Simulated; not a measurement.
# SiGeHF (singlet): RKS PBE0, RPA-PBE over a scan of the distance Ge2–Si3, cc-pVDZ

Aim: run SiGeHF (singlet) with these functionals over a scan of the distance Ge2–Si3, and hold them against the top wave-function level at the same points.

The runs use an electronic-structure code, Gaussian basis; cc-pVDZ, all electrons in the functionals, frozen cores in the correlation of double hybrids and RPA.

Plan: RKS PBE0, RPA-PBE, at 1.848 Å; 2.082 Å; 2.275 Å; 2.516 Å; 2.720 Å; 3.157 Å; 3.608 Å; 4.221 Å; 5.077 Å; 6.237 Å; 7.868 Å.

50 further runs of the same task are left out: 2 for a mislabelled method, 1 for a known fault of the program, 44 that didn't finish, 3 set aside as unsound or not needed.

### 1 The geometry

The geometry derives from a PBE0/def2-TZVP stationary point (not a proven minimum). One bond is set to the value named and the two fragments are kept rigid. No spin-orbit coupling is included. The filled d shell of Ge may be among the frozen orbitals whatever the setting's name suggests; the logs give the count.

4 atoms, charge 0, spin multiplicity 1.

Atoms are counted from 1 here; the program's logs count them from 0.

Bond lengths: F1–Si3 1.604 Å, Ge2–Si3 2.275 Å, Si3–H4 1.490 Å. Angles: F1–Si3–Ge2 127.1°, F1–Si3–H4 107.5°, Ge2–Si3–H4 125.4°.

No dispersion term is added.

The geometry shown and the zero of energy belong to the point 2.275 Å. The yardstick, UCCSD(T), and other wave-function levels (R restricted, U unrestricted, valence and pair active spaces) come from earlier runs.

### 2 RKS PBE0, 1.848 Å

in.yaml reads:

```yaml
crystal:
  periodic: [false, false, false]
  atoms:
    - {symbol: F, position_ang: [0.000000, -0.628258, -2.115931]}
    - {symbol: Ge, position_ang: [0.000000, -0.015200, 0.915706]}
    - {symbol: Si, position_ang: [0.000000, 0.400468, -0.884940]}
    - {symbol: H, position_ang: [0.000000, 1.778571, -1.452071]}
basis:
  gaussian: {orbitals: cc-pVDZ}
hamiltonian: {xc: {name: PBE0}}
```

Launch:

```bash
> dft run in.yaml --threads 1 --pin off --events-out ev --progress --plain --max-ram 2393MiB
```

The program printed:

```text
Functional definition: PBE0
  name "PBE0"
  cite "Adamo & Barone, J. Chem. Phys. 110, 6158 (1999) doi:10.1063/1.478522"
  cite "Perdew, Burke & Ernzerhof, Phys. Rev. Lett. 77, 3865 (1996) doi:10.1103/PhysRevLett.77.3865"
  parent pbe
  parameter a = 0.25
  parameter kappa = 0.804
  parameter beta = 0.06672455060314922
  exchange = (1 - a)*pbe_x(kappa = kappa, mu = beta*pi^2/3) + a*exact_x
  correlation = pbe_c(beta = beta)
685 factors; integrals over basis functions are off by at most 1.1e-3 eV
mean field evaluation 1: about -67110.6504 eV, gradient 2.6e1 eV
mean field evaluation 2: about -67108.8482 eV, gradient 4.3e1 eV
mean field evaluation 4: about -67111.7989 eV, gradient 7.9e-1 eV
mean field evaluation 8: about -67111.8603 eV, gradient 7.8e-2 eV
mean field evaluation 16: about -67111.8603 eV, gradient 6.6e-5 eV
mean field -67111.86030755 eV, -2466.3153762496 hartree, gradient 6.6e-5 eV, S^2 0.000000; 0 other end points of the search recorded, 0 dependent functions left out
reference -67111.86032859 eV, -2466.3153770228 hartree; 28, 28 occupied and 36, 36 virtual orbitals, 685 factors
Total energy: -67111.86032859 eV, -2466.3153770228 hartree
```

Run time: 2 s. Hardware: 1 thread of Arm Neoverse V1, shared host.

### 3 RKS PBE0, 2.082 Å

in.yaml reads:

```yaml
crystal:
  periodic: [false, false, false]
  atoms:
    - {symbol: F, position_ang: [0.000000, -0.596590, -2.253112]}
    - {symbol: Ge, position_ang: [0.000000, -0.036166, 1.006528]}
    - {symbol: Si, position_ang: [0.000000, 0.432136, -1.022121]}
    - {symbol: H, position_ang: [0.000000, 1.810239, -1.589252]}
basis:
  gaussian: {orbitals: cc-pVDZ}
hamiltonian: {xc: {name: PBE0}}
```

Same command.

The program printed:

```text
Functional definition: PBE0
  name "PBE0"
  cite "Adamo & Barone, J. Chem. Phys. 110, 6158 (1999) doi:10.1063/1.478522"
  cite "Perdew, Burke & Ernzerhof, Phys. Rev. Lett. 77, 3865 (1996) doi:10.1103/PhysRevLett.77.3865"
  parent pbe
  parameter a = 0.25
  parameter kappa = 0.804
  parameter beta = 0.06672455060314922
  exchange = (1 - a)*pbe_x(kappa = kappa, mu = beta*pi^2/3) + a*exact_x
  correlation = pbe_c(beta = beta)
685 factors; integrals over basis functions are off by at most 1.1e-3 eV
mean field evaluation 1: about -67112.5204 eV, gradient 2.7e1 eV
mean field evaluation 2: about -67110.1381 eV, gradient 4.6e1 eV
mean field evaluation 4: about -67113.7753 eV, gradient 7.0e-1 eV
mean field evaluation 8: about -67113.8339 eV, gradient 8.5e-2 eV
mean field evaluation 16: about -67113.8339 eV, gradient 5.3e-5 eV
mean field -67113.83388762 eV, -2466.3879039795 hartree, gradient 5.3e-5 eV, S^2 0.000000; 0 other end points of the search recorded, 0 dependent functions left out
reference -67113.83390887 eV, -2466.3879047606 hartree; 28, 28 occupied and 36, 36 virtual orbitals, 685 factors
Total energy: -67113.83390887 eV, -2466.3879047606 hartree
```

It took 2.4 s on 1 thread of Arm Neoverse V1, shared host.

### 4 RKS PBE0, 2.275 Å

in.yaml reads:

```yaml
crystal:
  periodic: [false, false, false]
  atoms:
    - {symbol: F, position_ang: [0.000000, -0.570508, -2.366098]}
    - {symbol: Ge, position_ang: [0.000000, -0.053434, 1.081331]}
    - {symbol: Si, position_ang: [0.000000, 0.458218, -1.135107]}
    - {symbol: H, position_ang: [0.000000, 1.836321, -1.702238]}
basis:
  gaussian: {orbitals: cc-pVDZ}
hamiltonian: {xc: {name: PBE0}}
```

Same command.

The program printed:

```text
Functional definition: PBE0
  name "PBE0"
  cite "Adamo & Barone, J. Chem. Phys. 110, 6158 (1999) doi:10.1063/1.478522"
  cite "Perdew, Burke & Ernzerhof, Phys. Rev. Lett. 77, 3865 (1996) doi:10.1103/PhysRevLett.77.3865"
  parent pbe
  parameter a = 0.25
  parameter kappa = 0.804
  parameter beta = 0.06672455060314922
  exchange = (1 - a)*pbe_x(kappa = kappa, mu = beta*pi^2/3) + a*exact_x
  correlation = pbe_c(beta = beta)
685 factors; integrals over basis functions are off by at most 1.1e-3 eV
mean field evaluation 1: about -67112.6999 eV, gradient 2.8e1 eV
mean field evaluation 2: about -67109.3676 eV, gradient 5.0e1 eV
mean field evaluation 4: about -67114.1225 eV, gradient 8.4e-1 eV
mean field evaluation 8: about -67114.1821 eV, gradient 1.4e-1 eV
mean field evaluation 16: about -67114.1822 eV, gradient 6.0e-5 eV
mean field -67114.18224846 eV, -2466.4007060044 hartree, gradient 6.0e-5 eV, S^2 0.000000; 1 other end points of the search recorded, 0 dependent functions left out
reference -67114.18226984 eV, -2466.4007067901 hartree; 28, 28 occupied and 36, 36 virtual orbitals, 685 factors
Total energy: -67114.18226984 eV, -2466.4007067901 hartree
```

Run time: 2.3 s. Hardware: 1 thread of Arm Neoverse V1, shared host.

### 5 RKS PBE0, 2.516 Å

in.yaml reads:

```yaml
crystal:
  periodic: [false, false, false]
  atoms:
    - {symbol: F, position_ang: [0.000000, -0.537856, -2.507543]}
    - {symbol: Ge, position_ang: [0.000000, -0.075051, 1.174976]}
    - {symbol: Si, position_ang: [0.000000, 0.490870, -1.276552]}
    - {symbol: H, position_ang: [0.000000, 1.868973, -1.843683]}
basis:
  gaussian: {orbitals: cc-pVDZ}
hamiltonian: {xc: {name: PBE0}}
```

The command is unchanged.

The program printed:

```text
Functional definition: PBE0
  name "PBE0"
  cite "Adamo & Barone, J. Chem. Phys. 110, 6158 (1999) doi:10.1063/1.478522"
  cite "Perdew, Burke & Ernzerhof, Phys. Rev. Lett. 77, 3865 (1996) doi:10.1103/PhysRevLett.77.3865"
  parent pbe
  parameter a = 0.25
  parameter kappa = 0.804
  parameter beta = 0.06672455060314922
  exchange = (1 - a)*pbe_x(kappa = kappa, mu = beta*pi^2/3) + a*exact_x
  correlation = pbe_c(beta = beta)
685 factors; integrals over basis functions are off by at most 1.2e-3 eV
mean field evaluation 1: about -67112.1024 eV, gradient 2.9e1 eV
mean field evaluation 2: about -67106.7410 eV, gradient 5.7e1 eV
mean field evaluation 4: about -67113.8184 eV, gradient 2.4e0 eV
mean field evaluation 8: about -67113.8977 eV, gradient 1.4e-1 eV
mean field evaluation 16: about -67113.8978 eV, gradient 5.7e-5 eV
mean field -67113.89783343 eV, -2466.3902539445 hartree, gradient 5.7e-5 eV, S^2 0.000000; 1 other end points of the search recorded, 0 dependent functions left out
reference -67113.89785509 eV, -2466.3902547408 hartree; 28, 28 occupied and 36, 36 virtual orbitals, 685 factors
Total energy: -67113.89785509 eV, -2466.3902547408 hartree
```

Run time: 2.1 s. Hardware: 1 thread of Arm Neoverse V1, shared host.

From 2.275 Å: +27.4 kJ/mol.

### 6 RKS PBE0, 2.720 Å

in.yaml reads:

```yaml
crystal:
  periodic: [false, false, false]
  atoms:
    - {symbol: F, position_ang: [0.000000, -0.510249, -2.627137]}
    - {symbol: Ge, position_ang: [0.000000, -0.093329, 1.254154]}
    - {symbol: Si, position_ang: [0.000000, 0.518477, -1.396146]}
    - {symbol: H, position_ang: [0.000000, 1.896580, -1.963277]}
basis:
  gaussian: {orbitals: cc-pVDZ}
hamiltonian: {xc: {name: PBE0}}
```

The command is unchanged.

The program printed:

```text
Functional definition: PBE0
  name "PBE0"
  cite "Adamo & Barone, J. Chem. Phys. 110, 6158 (1999) doi:10.1063/1.478522"
  cite "Perdew, Burke & Ernzerhof, Phys. Rev. Lett. 77, 3865 (1996) doi:10.1103/PhysRevLett.77.3865"
  parent pbe
  parameter a = 0.25
  parameter kappa = 0.804
  parameter beta = 0.06672455060314922
  exchange = (1 - a)*pbe_x(kappa = kappa, mu = beta*pi^2/3) + a*exact_x
  correlation = pbe_c(beta = beta)
685 factors; integrals over basis functions are off by at most 1.2e-3 eV
mean field evaluation 1: about -67111.2344 eV, gradient 3.0e1 eV
mean field evaluation 2: about -67103.2781 eV, gradient 6.3e1 eV
mean field evaluation 4: about -67113.3028 eV, gradient 3.3e0 eV
mean field evaluation 8: about -67113.4062 eV, gradient 2.1e-1 eV
mean field evaluation 16: about -67113.4064 eV, gradient 1.6e-5 eV
mean field -67113.40642781 eV, -2466.3721951211 hartree, gradient 1.6e-5 eV, S^2 0.000000; 1 other end points of the search recorded, 0 dependent functions left out
reference -67113.40644982 eV, -2466.3721959301 hartree; 28, 28 occupied and 36, 36 virtual orbitals, 685 factors
Total energy: -67113.40644982 eV, -2466.3721959301 hartree
```

Wall time 2.1 s (1 thread of Arm Neoverse V1, shared host).

From 2.275 Å: +74.9 kJ/mol.

### 7 RKS PBE0, 3.157 Å

in.yaml reads:

```yaml
crystal:
  periodic: [false, false, false]
  atoms:
    - {symbol: F, position_ang: [0.000000, -0.451109, -2.883327]}
    - {symbol: Ge, position_ang: [0.000000, -0.132483, 1.423766]}
    - {symbol: Si, position_ang: [0.000000, 0.577617, -1.652336]}
    - {symbol: H, position_ang: [0.000000, 1.955720, -2.219467]}
basis:
  gaussian: {orbitals: cc-pVDZ}
hamiltonian: {xc: {name: PBE0}}
```

Launched as before.

The program printed, shortened:

```text
Functional definition: PBE0
  name "PBE0"
  cite "Adamo & Barone, J. Chem. Phys. 110, 6158 (1999) doi:10.1063/1.478522"
  cite "Perdew, Burke & Ernzerhof, Phys. Rev. Lett. 77, 3865 (1996) doi:10.1103/PhysRevLett.77.3865"
  parent pbe
[...]
685 factors; integrals over basis functions are off by at most 1.2e-3 eV
[...]
mean field -67112.29257276 eV, -2466.3312617031 hartree, gradient 1.1e-5 eV, S^2 0.000000; 4 other end points of the search recorded, 0 dependent functions left out
reference -67112.29259572 eV, -2466.3312625470 hartree; 28, 28 occupied and 36, 36 virtual orbitals, 685 factors
Total energy: -67112.29259572 eV, -2466.3312625470 hartree
```

Run time: 3.8 s. Hardware: 1 thread of Arm Neoverse V1, shared host.

From 2.275 Å: +182.3 kJ/mol.

### 8 RKS PBE0, 3.608 Å

in.yaml reads:

```yaml
crystal:
  periodic: [false, false, false]
  atoms:
    - {symbol: F, position_ang: [0.000000, -0.390074, -3.147724]}
    - {symbol: Ge, position_ang: [0.000000, -0.172892, 1.598812]}
    - {symbol: Si, position_ang: [0.000000, 0.638652, -1.916733]}
    - {symbol: H, position_ang: [0.000000, 2.016755, -2.483864]}
basis:
  gaussian: {orbitals: cc-pVDZ}
hamiltonian: {xc: {name: PBE0}}
```

The command is unchanged.

The program printed, shortened:

```text
Functional definition: PBE0
  name "PBE0"
  cite "Adamo & Barone, J. Chem. Phys. 110, 6158 (1999) doi:10.1063/1.478522"
  cite "Perdew, Burke & Ernzerhof, Phys. Rev. Lett. 77, 3865 (1996) doi:10.1103/PhysRevLett.77.3865"
  parent pbe
[...]
686 factors; integrals over basis functions are off by at most 1.1e-3 eV
[...]
mean field -67111.49398675 eV, -2466.3019142086 hartree, gradient 2.6e-6 eV, S^2 0.000000; 6 other end points of the search recorded, 0 dependent functions left out
reference -67111.49401053 eV, -2466.3019150827 hartree; 28, 28 occupied and 36, 36 virtual orbitals, 686 factors
Total energy: -67111.49401053 eV, -2466.3019150827 hartree
```

Wall time 5.5 s (1 thread of Arm Neoverse V1, shared host).

From 2.275 Å: +259.4 kJ/mol.

### 9 RKS PBE0, 4.221 Å

in.yaml reads:

```yaml
crystal:
  periodic: [false, false, false]
  atoms:
    - {symbol: F, position_ang: [0.000000, -0.307116, -3.507093]}
    - {symbol: Ge, position_ang: [0.000000, -0.227815, 1.836735]}
    - {symbol: Si, position_ang: [0.000000, 0.721610, -2.276102]}
    - {symbol: H, position_ang: [0.000000, 2.099713, -2.843233]}
basis:
  gaussian: {orbitals: cc-pVDZ}
hamiltonian: {xc: {name: PBE0}}
```

The command is unchanged.

The program printed, shortened:

```text
Functional definition: PBE0
  name "PBE0"
  cite "Adamo & Barone, J. Chem. Phys. 110, 6158 (1999) doi:10.1063/1.478522"
  cite "Perdew, Burke & Ernzerhof, Phys. Rev. Lett. 77, 3865 (1996) doi:10.1103/PhysRevLett.77.3865"
  parent pbe
[...]
686 factors; integrals over basis functions are off by at most 1.1e-3 eV
[...]
mean field -67111.00198968 eV, -2466.2838336497 hartree, gradient 8.3e-6 eV, S^2 0.000000; 6 other end points of the search recorded, 0 dependent functions left out
reference -67111.00201430 eV, -2466.2838345547 hartree; 28, 28 occupied and 36, 36 virtual orbitals, 686 factors
Total energy: -67111.00201430 eV, -2466.2838345547 hartree
```

It took 7 s on 1 thread of Arm Neoverse V1, shared host.

From 2.275 Å: +306.8 kJ/mol.

### 10 RKS PBE0, 5.077 Å

in.yaml reads:

```yaml
crystal:
  periodic: [false, false, false]
  atoms:
    - {symbol: F, position_ang: [0.000000, -0.191272, -4.008920]}
    - {symbol: Ge, position_ang: [0.000000, -0.304510, 2.168974]}
    - {symbol: Si, position_ang: [0.000000, 0.837454, -2.777929]}
    - {symbol: H, position_ang: [0.000000, 2.215557, -3.345060]}
basis:
  gaussian: {orbitals: cc-pVDZ}
hamiltonian: {xc: {name: PBE0}}
```

The command is unchanged.

The program printed, shortened:

```text
Functional definition: PBE0
  name "PBE0"
  cite "Adamo & Barone, J. Chem. Phys. 110, 6158 (1999) doi:10.1063/1.478522"
  cite "Perdew, Burke & Ernzerhof, Phys. Rev. Lett. 77, 3865 (1996) doi:10.1103/PhysRevLett.77.3865"
  parent pbe
[...]
687 factors; integrals over basis functions are off by at most 1.1e-3 eV
[...]
mean field -67110.82216709 eV, -2466.2772252916 hartree, gradient 1.3e-6 eV, S^2 0.000000; 6 other end points of the search recorded, 0 dependent functions left out
reference -67110.82219284 eV, -2466.2772262377 hartree; 28, 28 occupied and 36, 36 virtual orbitals, 687 factors
Total energy: -67110.82219284 eV, -2466.2772262377 hartree
```

Run time: 9 s. Hardware: 1 thread of Arm Neoverse V1, shared host.

From 2.275 Å: +324.2 kJ/mol.

### 11 RKS PBE0, 6.237 Å

in.yaml reads:

```yaml
crystal:
  periodic: [false, false, false]
  atoms:
    - {symbol: F, position_ang: [0.000000, -0.034287, -4.688966]}
    - {symbol: Ge, position_ang: [0.000000, -0.408443, 2.619203]}
    - {symbol: Si, position_ang: [0.000000, 0.994439, -3.457975]}
    - {symbol: H, position_ang: [0.000000, 2.372542, -4.025106]}
basis:
  gaussian: {orbitals: cc-pVDZ}
hamiltonian: {xc: {name: PBE0}}
```

Launched as before.

The program printed, shortened:

```text
Functional definition: PBE0
  name "PBE0"
  cite "Adamo & Barone, J. Chem. Phys. 110, 6158 (1999) doi:10.1063/1.478522"
  cite "Perdew, Burke & Ernzerhof, Phys. Rev. Lett. 77, 3865 (1996) doi:10.1103/PhysRevLett.77.3865"
  parent pbe
[...]
686 factors; integrals over basis functions are off by at most 1.1e-3 eV
[...]
mean field -67110.78169780 eV, -2466.2757380726 hartree, gradient 6.6e-6 eV, S^2 0.000000; 6 other end points of the search recorded, 0 dependent functions left out
reference -67110.78172535 eV, -2466.2757390851 hartree; 28, 28 occupied and 36, 36 virtual orbitals, 686 factors
Total energy: -67110.78172535 eV, -2466.2757390851 hartree
```

Wall time 12 s (1 thread of Arm Neoverse V1, shared host).

From 2.275 Å: +328.1 kJ/mol.

### 12 RKS PBE0, 7.868 Å

in.yaml reads:

```yaml
crystal:
  periodic: [false, false, false]
  atoms:
    - {symbol: F, position_ang: [0.000000, -0.673635, -2.698056]}
    - {symbol: Ge, position_ang: [0.000000, -1.414650, 6.199318]}
    - {symbol: Si, position_ang: [0.000000, 0.355091, -1.467065]}
    - {symbol: H, position_ang: [0.000000, 1.733194, -2.034196]}
basis:
  gaussian: {orbitals: cc-pVDZ}
hamiltonian: {xc: {name: PBE0}}
```

Same command.

The program printed, shortened:

```text
Functional definition: PBE0
  name "PBE0"
  cite "Adamo & Barone, J. Chem. Phys. 110, 6158 (1999) doi:10.1063/1.478522"
  cite "Perdew, Burke & Ernzerhof, Phys. Rev. Lett. 77, 3865 (1996) doi:10.1103/PhysRevLett.77.3865"
  parent pbe
[...]
686 factors; integrals over basis functions are off by at most 1.1e-3 eV
[...]
mean field -67110.77373216 eV, -2466.2754453408 hartree, gradient 2.4e-6 eV, S^2 0.000000; 5 other end points of the search recorded, 0 dependent functions left out
reference -67110.77376297 eV, -2466.2754464727 hartree; 28, 28 occupied and 36, 36 virtual orbitals, 686 factors
Total energy: -67110.77376297 eV, -2466.2754464727 hartree
```

It took 14 s on 1 thread of Arm Neoverse V1, shared host.

From 2.275 Å: +328.9 kJ/mol.

### 13 RPA-PBE, 1.848 Å

in.yaml reads:

```yaml
crystal:
  periodic: [false, false, false]
  atoms:
    - {symbol: F, position_ang: [0.000000, -0.628258, -2.115931]}
    - {symbol: Ge, position_ang: [0.000000, -0.015200, 0.915706]}
    - {symbol: Si, position_ang: [0.000000, 0.400468, -0.884940]}
    - {symbol: H, position_ang: [0.000000, 1.778571, -1.452071]}
basis:
  gaussian: {orbitals: cc-pVDZ}
magnetization: {spin_polarized: true, initial_magnetization: 0}
hamiltonian: {xc: {name: PBE}}
correlation: {method: rpa, electrons: outside_noble_gas}
```

Launched as before.

The program printed, shortened:

```text
Functional definition: PBE
  name "PBE"
  cite "Perdew, Burke & Ernzerhof, Phys. Rev. Lett. 77, 3865 (1996) doi:10.1103/PhysRevLett.77.3865"
  parent pbe
[...]
685 factors; integrals over basis functions are off by at most 1.1e-3 eV
[...]
mean field -67109.73166962 eV, -2466.2371502486 hartree, gradient 3.0e-6 eV, S^2 0.367441; 13 other end points of the search recorded, 0 dependent functions left out
20 core orbitals not correlated: weight in the atoms' cores, before any rotation towards them, 0.994 or more for the frozen orbitals, at most 0.006 for the correlated occupied ones
reference -67052.60210902 eV, -2464.1376776202 hartree; 8, 8 occupied and 36, 36 virtual orbitals, 685 factors
Total energy: -67067.68921705 eV, -2464.6921186140 hartree
```

It took 21 s on 1 thread of Arm Neoverse V1, shared host.

From the report: ⟨S²⟩ of the determinant 0.367 (pure singlet: 0.00).

### 14 RPA-PBE, 2.082 Å

in.yaml reads:

```yaml
crystal:
  periodic: [false, false, false]
  atoms:
    - {symbol: F, position_ang: [0.000000, -0.596590, -2.253112]}
    - {symbol: Ge, position_ang: [0.000000, -0.036166, 1.006528]}
    - {symbol: Si, position_ang: [0.000000, 0.432136, -1.022121]}
    - {symbol: H, position_ang: [0.000000, 1.810239, -1.589252]}
basis:
  gaussian: {orbitals: cc-pVDZ}
magnetization: {spin_polarized: true, initial_magnetization: 0}
hamiltonian: {xc: {name: PBE}}
correlation: {method: rpa, electrons: outside_noble_gas}
```

Same command.

The program printed, shortened:

```text
Functional definition: PBE
  name "PBE"
  cite "Perdew, Burke & Ernzerhof, Phys. Rev. Lett. 77, 3865 (1996) doi:10.1103/PhysRevLett.77.3865"
  parent pbe
[...]
685 factors; integrals over basis functions are off by at most 1.1e-3 eV
[...]
mean field -67111.78640735 eV, -2466.3126604674 hartree, gradient 2.1e-6 eV, S^2 0.510495; 16 other end points of the search recorded, 0 dependent functions left out
20 core orbitals not correlated: weight in the atoms' cores, before any rotation towards them, 0.995 or more for the frozen orbitals, at most 0.004 for the correlated occupied ones
reference -67054.72222388 eV, -2464.2155904043 hartree; 8, 8 occupied and 36, 36 virtual orbitals, 685 factors
Total energy: -67069.91496119 eV, -2464.7739132025 hartree
```

Wall time 20 s (1 thread of Arm Neoverse V1, shared host).

From the report: ⟨S²⟩ of the determinant 0.510 (pure singlet: 0.00). The determinant is far from a pure spin state, so its energy mixes those of several spin states (harmless only where they are near-degenerate, as at dissociation).

### 15 RPA-PBE, 2.275 Å

in.yaml reads:

```yaml
crystal:
  periodic: [false, false, false]
  atoms:
    - {symbol: F, position_ang: [0.000000, -0.570508, -2.366098]}
    - {symbol: Ge, position_ang: [0.000000, -0.053434, 1.081331]}
    - {symbol: Si, position_ang: [0.000000, 0.458218, -1.135107]}
    - {symbol: H, position_ang: [0.000000, 1.836321, -1.702238]}
basis:
  gaussian: {orbitals: cc-pVDZ}
magnetization: {spin_polarized: true, initial_magnetization: 0}
hamiltonian: {xc: {name: PBE}}
correlation: {method: rpa, electrons: outside_noble_gas}
```

Launched as before.

The program printed, shortened:

```text
Functional definition: PBE
  name "PBE"
  cite "Perdew, Burke & Ernzerhof, Phys. Rev. Lett. 77, 3865 (1996) doi:10.1103/PhysRevLett.77.3865"
  parent pbe
[...]
685 factors; integrals over basis functions are off by at most 1.1e-3 eV
[...]
mean field -67112.23437034 eV, -2466.3291228036 hartree, gradient 1.9e-6 eV, S^2 0.608668; 17 other end points of the search recorded, 0 dependent functions left out
20 core orbitals not correlated: weight in the atoms' cores, before any rotation towards them, 0.998 or more for the frozen orbitals, at most 0.001 for the correlated occupied ones
reference -67055.09871685 eV, -2464.2294262659 hartree; 8, 8 occupied and 36, 36 virtual orbitals, 685 factors
Total energy: -67070.44006896 eV, -2464.7932105573 hartree
```

Wall time 22 s (1 thread of Arm Neoverse V1, shared host).

From the report: ⟨S²⟩ of the determinant 0.609 (pure singlet: 0.00). The determinant is far from a pure spin state, so its energy mixes those of several spin states (harmless only where they are near-degenerate, as at dissociation).

(Part 1 of 2 ends here.)
